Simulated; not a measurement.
# AsH2 (doublet): correlated methods under varied settings at distance As1–H3 = 1.233 Å

Aim: run AsH2 (doublet) at one geometry under a spread of methods and options, and see what each costs and gives.

Program: an electronic-structure code, Gaussian basis. Level of theory: the settings change from run to run. These are calculated values, not measurements.

17 further runs of the same task are left out: 13 that didn't finish, 4 set aside as unsound or not needed. Runs told in other sessions of the task aren't counted.

## (1) The geometry

The geometry derives from a PBE0/def2-TZVP stationary point (not a proven minimum). One bond is set to the value named and the two fragments are kept rigid. No spin-orbit coupling is included. The filled d shell of As may be among the frozen orbitals whatever the setting's name suggests.

3 atoms, charge 0, spin multiplicity 2.

Atoms are counted from 1 here; the program's logs count them from 0.

Bond lengths: As1–H2 1.526 Å, As1–H3 1.233 Å. Angles: H2–As1–H3 90.7°.

As a file:

```
As    0.00000   -0.02540    0.00273
H     0.00000    1.04720   -1.08316
H     0.00000    0.84107    0.87996
```

## (2) CASCI(5,4)/6-31G*

File in.yaml:

```yaml
crystal:
  periodic: [false, false, false]
  atoms:
    - {symbol: As, position_ang: [0.000000, -0.025403, 0.002734]}
    - {symbol: H, position_ang: [0.000000, 1.047202, -1.083161]}
    - {symbol: H, position_ang: [0.000000, 0.841067, 0.879956]}
basis:
  gaussian: {orbitals: "6-31G*"}
magnetization: {spin_polarized: false, initial_magnetization: 1}
correlation: {active_space: {window: {electrons: 5, orbitals: 4}, fixed_orbitals: true, states: [{multiplicity: 2, weights: [0.5, 1, 0.5, 0.5]}]}}
```

Started as:

```bash
> dft run in.yaml --threads 1 --pin off --events-out ev --progress --plain --max-ram 2393MiB
```

Log:

```text
Functional definition: HF
  name "HF"
  cite "Fock, Z. Phys. 61, 126 (1930) doi:10.1007/BF01340294"
  parent pbe
  exchange = exact_x
  correlation = 0
615 factors; integrals over basis functions are off by at most 1.1e-7 eV
mean field evaluation 1: about -60816.9338 eV, gradient 7.7e0 eV
mean field evaluation 2: about -60816.9454 eV, gradient 7.8e0 eV
mean field evaluation 4: about -60817.2627 eV, gradient 6.9e-1 eV
mean field evaluation 8: about -60817.2638 eV, gradient 8.0e-4 eV
mean field -60817.26379160 eV, -2234.9932209193 hartree, gradient 4.6e-6 eV, S^2 0.750000; 0 other end points of the search recorded, 0 dependent functions left out
reference -60817.26379160 eV, -2234.9932209193 hartree; 18, 17 occupied and 21, 22 virtual orbitals, 615 factors
state -60817.39329376 eV, -2234.9979800359 hartree
state -60814.17626207 eV, -2234.8797563018 hartree
state -60811.30493310 eV, -2234.7742369084 hartree
state -60810.78709433 eV, -2234.7552066846 hartree
Total energy: -60813.56756906 eV, -2234.8573872465 hartree
```

It took 0.39 s on 1 thread of Arm Neoverse V2, shared host.

From the report: 12 determinants; active occupations (of the averaged states) 1.79, 1.59, 1.41, 0.21.

## (3) MP2 on ROHF/6-31G

File in.yaml:

```yaml
crystal:
  periodic: [false, false, false]
  atoms:
    - {symbol: As, position_ang: [0.000000, -0.025403, 0.002734]}
    - {symbol: H, position_ang: [0.000000, 1.047202, -1.083161]}
    - {symbol: H, position_ang: [0.000000, 0.841067, 0.879956]}
basis:
  gaussian: {orbitals: 6-31G, fitting: {mean_field: def2-universal-jkfit}}
magnetization: {spin_polarized: false, initial_magnetization: 1}
correlation: {method: mp2, electrons: all}
scf: {lower_state_search: full}
output: {forces: true}
```

The command is unchanged.

Log, cut to the lines that bear on the results:

```text
Functional definition: HF
  name "HF"
  cite "Fock, Z. Phys. 61, 126 (1930) doi:10.1007/BF01340294"
  parent pbe
[...]
302 factors; integrals over basis functions are off by at most 8.2e-2 eV
[...]
mean field -60815.53692059 eV, -2234.9297595801 hartree, gradient 6.2e-7 eV, S^2 0.750000; 3 other end points of the search recorded, 0 dependent functions left out
reference -60815.53692059 eV, -2234.9297595801 hartree; 18, 17 occupied and 15, 16 virtual orbitals, 302 factors
second order -6.73710663 eV of doubles, -0.03116780 eV of singles
[...]
Total energy: -60822.30519502 eV, -2235.1784890778 hartree
Atom 0 at     0.000000    -0.025403     0.002734 Å, force     0.000000    -7.500718    -7.593782 eV/Å
Atom 1 at     0.000000     1.047202    -1.083161 Å, force     0.000000     0.032531    -0.309753 eV/Å
Atom 2 at     0.000000     0.841067     0.879956 Å, force    -0.000000     7.468187     7.903535 eV/Å
Dipole moment:     0.000000     0.247903     0.106122 e Å
```

Run time: 0.45 s. Hardware: 1 thread of Arm Neoverse V2, shared host.

## (4) CCSDT(Q) on UHF/cc-pVDZ

File in.yaml:

```yaml
crystal:
  periodic: [false, false, false]
  atoms:
    - {symbol: As, position_ang: [0.000000, -0.025403, 0.002734]}
    - {symbol: H, position_ang: [0.000000, 1.047202, -1.083161]}
    - {symbol: H, position_ang: [0.000000, 0.841067, 0.879956]}
basis:
  gaussian: {orbitals: cc-pVDZ, point_charges: [{charge: -1.00, position_ang: [4.288, -0.327, 0.839]}]}
magnetization: {spin_polarized: true, initial_magnetization: 1}
correlation: {method: ccsdt_q, electrons: outside_noble_gas}
accuracy: high
output: {forces: true}
```

Launched as before.

Log, cut to the lines that bear on the results:

```text
Functional definition: HF
  name "HF"
  cite "Fock, Z. Phys. 61, 126 (1930) doi:10.1007/BF01340294"
  parent pbe
[...]
724 factors; integrals over basis functions are off by at most 4.5e-9 eV
[...]
mean field -60824.71301563 eV, -2235.2669748533 hartree, gradient 1.3e-8 eV, S^2 0.761678; 1 other end points of the search recorded, 0 dependent functions left out
determinant -60824.71301563 eV, -2235.2669748533 hartree, with singles and doubles -60827.99217154 eV, -2235.3874816102 hartree
determinant -60821.52485148 eV, -2235.1498119818 hartree, with singles and doubles -60824.89030990 eV, -2235.2734902973 hartree
14 core orbitals not correlated: weight in the atoms' cores, before any rotation towards them, 0.999 or more for the frozen orbitals, at most 0.000 for the correlated occupied ones
reference -60824.71301563 eV, -2235.2669748533 hartree; 4, 3 occupied and 19, 20 virtual orbitals, 724 factors
second order -2.64625380 eV of doubles, -0.00000000 eV of singles
cycle   1  -3.11420756 eV  change   -4.7e-1 eV  update   5.3e-2
[...]
cycle  24  -3.35283921 eV  change  -1.5e-10 eV  update  3.9e-10
perturbative correction -0.00224652 eV, -0.0000825583 hartree
[...]
Total energy: -60828.06810136 eV, -2235.3902719797 hartree
Atom 0 at     0.000000    -0.025403     0.002734 Å, force    -0.065466    -7.759541    -7.758964 eV/Å
Atom 1 at     0.000000     1.047202    -1.083161 Å, force     0.015816     0.068718    -0.215188 eV/Å
Atom 2 at     0.000000     0.841067     0.879956 Å, force     0.103452     7.662178     7.967486 eV/Å
Dipole moment:     0.124051     0.108248     0.112151 e Å
```

Run time: 17 s. Hardware: 1 thread of Arm Neoverse V2, shared host; peak memory 0.3 GiB.

From the report: ⟨S²⟩ of the determinant 0.762 (pure doublet: 0.75); correlation -3.3551 eV; T1 0.010; largest double amplitude 0.06.

## (5) CISD/cc-pVDZ

File in.yaml:

```yaml
crystal:
  periodic: [false, false, false]
  atoms:
    - {symbol: As, position_ang: [0.000000, -0.025403, 0.002734]}
    - {symbol: H, position_ang: [0.000000, 1.047202, -1.083161]}
    - {symbol: H, position_ang: [0.000000, 0.841067, 0.879956]}
basis:
  gaussian: {orbitals: cc-pVDZ}
magnetization: {spin_polarized: false, initial_magnetization: 1}
correlation: {active_space: {ras: {orbitals: [17, 1, 19], electrons: 35, max_holes: 2, max_particles: 2}, fixed_orbitals: true}}
output: {forces: true}
```

The command is unchanged.

Log, cut to the lines that bear on the results:

```text
Functional definition: HF
  name "HF"
  cite "Fock, Z. Phys. 61, 126 (1930) doi:10.1007/BF01340294"
  parent pbe
[...]
415 factors; integrals over basis functions are off by at most 1.1e-3 eV
[...]
mean field -60824.54320999 eV, -2235.2607346108 hartree, gradient 7.1e-6 eV, S^2 0.750000; 0 other end points of the search recorded, 0 dependent functions left out
reference -60824.54320999 eV, -2235.2607346108 hartree; 18, 17 occupied and 19, 20 virtual orbitals, 415 factors
state -60828.48641017 eV, -2235.4056445449 hartree
[...]
Total energy: -60828.48641017 eV, -2235.4056445449 hartree
Atom 0 at     0.000000    -0.025403     0.002734 Å, force    -0.000000    -7.381771    -7.762818 eV/Å
Atom 1 at     0.000000     1.047202    -1.083161 Å, force     0.000000    -0.121751    -0.057175 eV/Å
Atom 2 at     0.000000     0.841067     0.879956 Å, force     0.000000     7.503522     7.819994 eV/Å
Dipole moment:    -0.000000     0.139068     0.073314 e Å
```

Wall time 98 s (1 thread of Arm Neoverse V2, shared host); peak memory 0.27 GiB.

From the report: 139,665 determinants.

## (6) The runs in one table

| level | correlated | functions | energy (eV) | time |
| --- | --- | --- | --- | --- |
| CASCI(5,4)/6-31G* (mean of several states) |  | 39 | -60813.5676 | 0.39 s |
| MP2 on ROHF/6-31G | all | 33 | -60822.3052 | 0.45 s |
| CCSDT(Q) on UHF/cc-pVDZ (beside a point charge) | outside noble gas | 37 | -60828.0681 | 17 s |
| CISD/cc-pVDZ | all | 37 | -60828.4864 | 98 s |

## (7) Outcome

| quantity | value |
| --- | --- |
| runs | 4 |
| quickest | CASCI(5,4)/6-31G* (mean of several states), 0.39 s |
| slowest | CISD/cc-pVDZ, 98 s |

What this shows: Total energies in different bases, with other cores or another treatment of relativity can't be set against each other. «valence» and «outside noble gas» are the program's key words; the logs give how many orbitals each freezes, and for Ga to Kr the 3d shell needn't follow the word's plain sense. CISD/cc-pVDZ took 250 times as long as CASCI(5,4)/6-31G* (mean of several states); the jobs differ in more than the method.
